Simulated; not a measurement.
# H7HfN3O: single points with varied inputs, part 2 of 2

Gaussian basis; the settings change from run to run. Earlier steps stand in the parts before.

### 6 LC-wPBE/ANO-RCC-VTZP

Options: unrestricted orbitals.

Contents of in.yaml:

```yaml
crystal:
  periodic: [false, false, false]
  atoms:
    - {symbol: N, position_ang: [-1.787343, 0.733001, -0.178915]}
    - {symbol: Hf, position_ang: [0.175598, 0.200789, 0.043282]}
    - {symbol: N, position_ang: [0.230214, -1.098484, 1.622033]}
    - {symbol: N, position_ang: [0.689490, -0.823759, -1.652445]}
    - {symbol: O, position_ang: [1.364706, 1.701654, 0.340233]}
    - {symbol: H, position_ang: [-2.550788, 0.362965, 0.368417]}
    - {symbol: H, position_ang: [-2.145149, 1.459060, -0.783596]}
    - {symbol: H, position_ang: [0.376899, -0.847523, 2.589667]}
    - {symbol: H, position_ang: [0.267434, -2.104475, 1.541947]}
    - {symbol: H, position_ang: [1.622763, -0.950783, -2.017259]}
    - {symbol: H, position_ang: [0.028681, -1.206938, -2.312832]}
    - {symbol: H, position_ang: [1.727514, 2.574504, 0.439469]}
basis:
  gaussian: {orbitals: ANO-RCC-VTZP}
magnetization: {spin_polarized: true, initial_magnetization: 0}
hamiltonian: {xc: {name: LC-wPBE}}
output: {forces: true}
```

On the command line:

```console
dft run in.yaml --threads 4 --pin off --events-out ev --progress --plain --max-ram 11315MiB
```

Standard output, shortened:

```text
Functional definition: LC-wPBE
  name "LC-wPBE"
  cite "Vydrov & Scuseria, J. Chem. Phys. 125, 234109 (2006) doi:10.1063/1.2409292"
  cite "Heyd & Scuseria, J. Chem. Phys. 120, 7274 (2004) doi:10.1063/1.1668634"
  cite "Ernzerhof & Perdew, J. Chem. Phys. 109, 3313 (1998) doi:10.1063/1.476928"
  cite "Perdew, Burke & Ernzerhof, Phys. Rev. Lett. 77, 3865 (1996) doi:10.1103/PhysRevLett.77.3865"
  parent pbe
[...]
2283 factors; their error is unknown
676 factors; integrals over basis functions are off by at most 2.0e-5 eV
[...]
mean field -416987.01260791 eV, -15323.9900693920 hartree, gradient 4.0e-5 eV, S^2 0.000000; 0 other end points of the search recorded, 0 dependent functions left out
[...]
reference -416987.01260792 eV, -15323.9900693925 hartree; 54, 54 occupied and 268, 268 virtual orbitals, 2283 factors
Total energy: -416987.01260792 eV, -15323.9900693925 hartree
[...]
Atom 2 at     0.230214    -1.098484     1.622033 Å, force     0.053056     0.256175    -0.274135 eV/Å
Atom 3 at     0.689490    -0.823759    -1.652445 Å, force    -0.069960     0.228705     0.297375 eV/Å
Atom 4 at     1.364706     1.701654     0.340233 Å, force    -0.290320    -0.317836    -0.070699 eV/Å
Atom 5 at    -2.550788     0.362965     0.368417 Å, force     0.071957     0.010174    -0.035989 eV/Å
Atom 6 at    -2.145149     1.459060    -0.783596 Å, force     0.036842    -0.059329     0.042020 eV/Å
Atom 7 at     0.376899    -0.847523     2.589667 Å, force    -0.020653    -0.007955    -0.078695 eV/Å
Atom 8 at     0.267434    -2.104475     1.541947 Å, force    -0.017518     0.078835    -0.011168 eV/Å
Atom 9 at     1.622763    -0.950783    -2.017259 Å, force    -0.066859     0.010630     0.041066 eV/Å
Atom 10 at     0.028681    -1.206938    -2.312832 Å, force     0.036866     0.027091     0.065180 eV/Å
Atom 11 at     1.727514     2.574504     0.439469 Å, force    -0.030211    -0.073507    -0.008294 eV/Å
Dipole moment:    -0.009691     0.123029    -0.009513 e Å
```

Wall time 36 s (4 threads of Arm Neoverse V2, shared host); peak memory 1.9 GiB.

Largest force 0.436 eV/Å, dipole 0.59 D, ⟨S²⟩ 0.000.

### 7 wB97M-V/def2-SVP

This run has atoms shaken by 0.08 Å.

Contents of in.yaml:

```yaml
crystal:
  periodic: [false, false, false]
  atoms:
    - {symbol: N, position_ang: [-1.670027, 0.769759, -0.111794]}
    - {symbol: Hf, position_ang: [0.206312, 0.038805, 0.080437]}
    - {symbol: N, position_ang: [0.151919, -1.122324, 1.693945]}
    - {symbol: N, position_ang: [0.751090, -0.725341, -1.654749]}
    - {symbol: O, position_ang: [1.303080, 1.749179, 0.230115]}
    - {symbol: H, position_ang: [-2.613388, 0.346709, 0.356764]}
    - {symbol: H, position_ang: [-2.206443, 1.370751, -0.720608]}
    - {symbol: H, position_ang: [0.463981, -0.814596, 2.654128]}
    - {symbol: H, position_ang: [0.363181, -2.024411, 1.523114]}
    - {symbol: H, position_ang: [1.685932, -0.987550, -1.969697]}
    - {symbol: H, position_ang: [0.114668, -1.192485, -2.316391]}
    - {symbol: H, position_ang: [1.728363, 2.493154, 0.556039]}
basis:
  gaussian: {orbitals: def2-SVP}
hamiltonian: {xc: {name: wB97M-V}}
output: {forces: true}
```

Launched as before.

Standard output, shortened:

```text
Functional definition: wB97M-V
  name "wB97M-V"
  cite "Mardirossian & Head-Gordon, J. Chem. Phys. 144, 214110 (2016) doi:10.1063/1.4952647"
  cite "Becke, J. Chem. Phys. 107, 8554 (1997) doi:10.1063/1.475007"
  cite "Vydrov & Van Voorhis, J. Chem. Phys. 133, 244103 (2010) doi:10.1063/1.3521275"
  # Of w^i u^j: cxij and so on, Table III.
[...]
  gx(w, u) = 1 - cx + cx01*u + cx10*w
  gss(w, u) = css00 + css04*u^4 + css10*w + css20*w^2 + css43*w^4*u^3
  gos(w, u) = cos00 + cos10*w + (cos20 + cos21*u)*w^2 + (cos60 + cos61*u)*w^6
[...]
      + integral(e_c_pw_mod_opposite_spin*gos(b97_w_opposite, b97_u_opposite)) + vv10(b, c)
1244 factors; integrals over basis functions are off by at most 1.3e-3 eV
338 factors; integrals over basis functions are off by at most 9.3e-6 eV
[...]
Atom 2 at     0.151919    -1.122324     1.693945 Å, force    -0.053779     3.634683     2.694923 eV/Å
Atom 3 at     0.751090    -0.725341    -1.654749 Å, force     0.264660    -1.937888    -1.966696 eV/Å
Atom 4 at     1.303080     1.749179     0.230115 Å, force    -1.831082    -3.825328    -0.811020 eV/Å
Atom 5 at    -2.613388     0.346709     0.356764 Å, force     3.229040     0.724651    -0.770599 eV/Å
Atom 6 at    -2.206443     1.370751    -0.720608 Å, force     0.676601     0.779046    -0.732513 eV/Å
Atom 7 at     0.463981    -0.814596     2.654128 Å, force    -0.596198    -0.736947    -1.272357 eV/Å
Atom 8 at     0.363181    -2.024411     1.523114 Å, force     0.927229    -4.500934    -0.105080 eV/Å
Atom 9 at     1.685932    -0.987550    -1.969697 Å, force     0.060623     0.225427     0.039110 eV/Å
Atom 10 at     0.114668    -1.192485    -2.316391 Å, force     0.163464     0.309820     0.240147 eV/Å
Atom 11 at     1.728363     2.493154     0.556039 Å, force     1.110504     2.032455     0.880983 eV/Å
Dipole moment:     0.062995    -0.339706     0.063979 e Å
```

It took 8.5 s on 4 threads of Arm Neoverse V2, shared host; peak memory 0.42 GiB.

Largest force 5.101 eV/Å, dipole 1.69 D.

### 8 B2GP-PLYP/def2-TZVPD

Options: atoms shaken by 0.03 Å, the search for lower states set to full.

Contents of in.yaml:

```yaml
crystal:
  periodic: [false, false, false]
  atoms:
    - {symbol: N, position_ang: [-1.767005, 0.780983, -0.218723]}
    - {symbol: Hf, position_ang: [0.223275, 0.191781, -0.000358]}
    - {symbol: N, position_ang: [0.198635, -1.157741, 1.621173]}
    - {symbol: N, position_ang: [0.687677, -0.799319, -1.653115]}
    - {symbol: O, position_ang: [1.386424, 1.735353, 0.323681]}
    - {symbol: H, position_ang: [-2.546021, 0.342162, 0.380729]}
    - {symbol: H, position_ang: [-2.103977, 1.428031, -0.729082]}
    - {symbol: H, position_ang: [0.371861, -0.841354, 2.555573]}
    - {symbol: H, position_ang: [0.254122, -2.055884, 1.539719]}
    - {symbol: H, position_ang: [1.660472, -0.967216, -2.062301]}
    - {symbol: H, position_ang: [0.024852, -1.244904, -2.333990]}
    - {symbol: H, position_ang: [1.740659, 2.632986, 0.410151]}
basis:
  gaussian: {orbitals: def2-TZVPD}
hamiltonian: {xc: {name: B2GP-PLYP}}
scf: {lower_state_search: full}
output: {forces: true}
```

Same command.

Standard output, shortened:

```text
Functional definition: B2GP-PLYP
  name "B2GP-PLYP"
  cite "Karton, Tarnopolsky, Lamère, Schatz & Martin, J. Phys. Chem. A 112, 12868 (2008) doi:10.1021/jp801805p"
  cite "Becke, Phys. Rev. A 38, 3098 (1988) doi:10.1103/PhysRevA.38.3098"
  cite "Lee, Yang & Parr, Phys. Rev. B 37, 785 (1988) doi:10.1103/PhysRevB.37.785"
[...]
1883 factors; integrals over basis functions are off by at most 1.1e-3 eV
[...]
mean field -7921.89013638 eV, -291.1240928620 hartree, gradient 1.7e-6 eV, S^2 0.000000; 3 other end points of the search recorded, 0 dependent functions left out
4 core orbitals not correlated: weight in the atoms' cores, before any rotation towards them, 1.000 or more for the frozen orbitals, at most 0.000 for the correlated occupied ones
reference -7921.89030376 eV, -291.1240990132 hartree; 20, 20 occupied and 233, 233 virtual orbitals, 1883 factors
[...]
Atom 2 at     0.198635    -1.157741     1.621173 Å, force    -0.319545     7.291814    -0.657347 eV/Å
Atom 3 at     0.687677    -0.799319    -1.653115 Å, force     1.446700    -1.837896    -3.180574 eV/Å
Atom 4 at     1.386424     1.735353     0.323681 Å, force     0.207210     0.456275    -0.022347 eV/Å
Atom 5 at    -2.546021     0.342162     0.380729 Å, force     1.780584     1.020513    -1.383613 eV/Å
Atom 6 at    -2.103977     1.428031    -0.729082 Å, force    -3.099404     5.772580    -4.538034 eV/Å
Atom 7 at     0.371861    -0.841354     2.555573 Å, force     0.020351    -0.103000     0.374777 eV/Å
Atom 8 at     0.254122    -2.055884     1.539719 Å, force     0.419265    -6.687051    -0.354277 eV/Å
Atom 9 at     1.660472    -0.967216    -2.062301 Å, force    -1.850012     0.381621     0.862976 eV/Å
Atom 10 at     0.024852    -1.244904    -2.333990 Å, force     0.854455     0.687460     1.022819 eV/Å
Atom 11 at     1.740659     2.632986     0.410151 Å, force    -0.299268    -0.809203    -0.076662 eV/Å
Dipole moment:     0.101717     0.073914    -0.132048 e Å
```

Wall time 27 s (4 threads of Arm Neoverse V2, shared host); peak memory 0.98 GiB.

Largest force 9.349 eV/Å, dipole 0.88 D.

### 9 r2SCAN/def2-mTZVP

Set apart from the defaults: coordinates scaled by 1.12, D4 dispersion.

Contents of in.yaml:

```yaml
crystal:
  periodic: [false, false, false]
  atoms:
    - {symbol: N, position_ang: [-2.001824, 0.820961, -0.200384]}
    - {symbol: Hf, position_ang: [0.196670, 0.224884, 0.048475]}
    - {symbol: N, position_ang: [0.257840, -1.230302, 1.816677]}
    - {symbol: N, position_ang: [0.772229, -0.922610, -1.850738]}
    - {symbol: O, position_ang: [1.528471, 1.905852, 0.381061]}
    - {symbol: H, position_ang: [-2.856882, 0.406521, 0.412627]}
    - {symbol: H, position_ang: [-2.402566, 1.634147, -0.877627]}
    - {symbol: H, position_ang: [0.422127, -0.949226, 2.900427]}
    - {symbol: H, position_ang: [0.299526, -2.357012, 1.726980]}
    - {symbol: H, position_ang: [1.817494, -1.064877, -2.259330]}
    - {symbol: H, position_ang: [0.032123, -1.351771, -2.590372]}
    - {symbol: H, position_ang: [1.934816, 2.883445, 0.492205]}
basis:
  gaussian: {orbitals: def2-mTZVP}
hamiltonian: {xc: {name: r2SCAN}, dispersion: d4}
```

Launched as before.

Standard output:

```text
Functional definition: r2SCAN
  name "r2SCAN"
  cite "Furness, Kaplan, Ning, Perdew & Sun, J. Phys. Chem. Lett. 11, 8208 (2020) doi:10.1021/acs.jpclett.0c02405"
  cite "Furness, Kaplan, Ning, Perdew & Sun, J. Phys. Chem. Lett. 11, 9248 (2020) doi:10.1021/acs.jpclett.0c03077"
  parent r2scan
  parameter k0 = 0.174
  parameter k1 = 0.065
  parameter a1 = 4.9479
  exchange = r2scan_x(k0 = k0, k1 = k1, a1 = a1)
  correlation = r2scan_c
1202 factors; their error is unknown
mean field evaluation 1: about -7905.3210 eV, gradient 1.3e2 eV
mean field evaluation 2: about -7567.4658 eV, gradient 3.6e2 eV
mean field evaluation 4: about -7933.6301 eV, gradient 4.4e1 eV
mean field evaluation 8: about -7938.1441 eV, gradient 5.3e-1 eV
mean field evaluation 16: about -7938.1218 eV, gradient 1.1e-3 eV
mean field -7938.12181478 eV, -291.7205960408 hartree, gradient 5.6e-5 eV, S^2 0.000000; 0 other end points of the search recorded, 0 dependent functions left out
reference -7938.12182936 eV, -291.7205965767 hartree; 24, 24 occupied and 114, 114 virtual orbitals, 1202 factors
Total energy: -7938.17116986 eV, -291.7224098066 hartree
```

Run time: 2.7 s. Hardware: 4 threads of Arm Neoverse V2, shared host.

### 10 All runs side by side

| level | charge | multiplicity | geometry | functions | energy (eV) | time |
| --- | --- | --- | --- | --- | --- | --- |
| wB97/def2-mTZVPP | 0 | 1 | shaken | 167 | -7935.016 | 1.6 s |
| revPBE/def2-SVP | 0 | 1 | relaxed | 123 | -7937.490 | 0.7 s |
| HSE06/def2-TZVPD | 0 | 1 | scaled, point charge | 257 | -7937.527 | 4.1 s |
| B97M-V/x2c-TZVPPall | 0 | 1 | relaxed, point charge | 319 | -416929.525 | 4.1 min |
| LC-wPBE/ANO-RCC-VTZP | 0 | 1 | relaxed | 322 | -416987.013 | 36 s |
| wB97M-V/def2-SVP | 0 | 1 | shaken | 123 | -7931.658 | 8.5 s |
| B2GP-PLYP/def2-TZVPD | 0 | 1 | shaken | 257 | -7935.259 | 27 s |
| r2SCAN/def2-mTZVP | 0 | 1 | scaled | 138 | -7938.171 | 2.7 s |

### 11 What came out

This closing draws on all 2 parts.

```
                                         quantity                         value
                                             runs                             8
                                         quickest        revPBE/def2-SVP, 0.7 s
                                          slowest  B97M-V/x2c-TZVPPall, 4.1 min
spread of total energies, same state and geometry                   409049.5 eV
```

**Reading.** Run time spans a factor of 352, from revPBE/def2-SVP to B97M-V/x2c-TZVPPall. The jobs differ in tasks and options as well as level. The totals spread over 409050 eV; they can't be compared across methods or bases. Some of these runs are scalar-relativistic and others not, which shifts the totals of all-electron atoms past neon by several eV an atom and more; core potentials, where a basis has them, take the core out of the total altogether. At the PBE0-D4/def2-TZVP geometry and in the same state, the sound runs without point charges leave forces up to 0.44 eV/Å (LC-wPBE/ANO-RCC-VTZP), against 35.0 eV/Å where the atoms were moved.
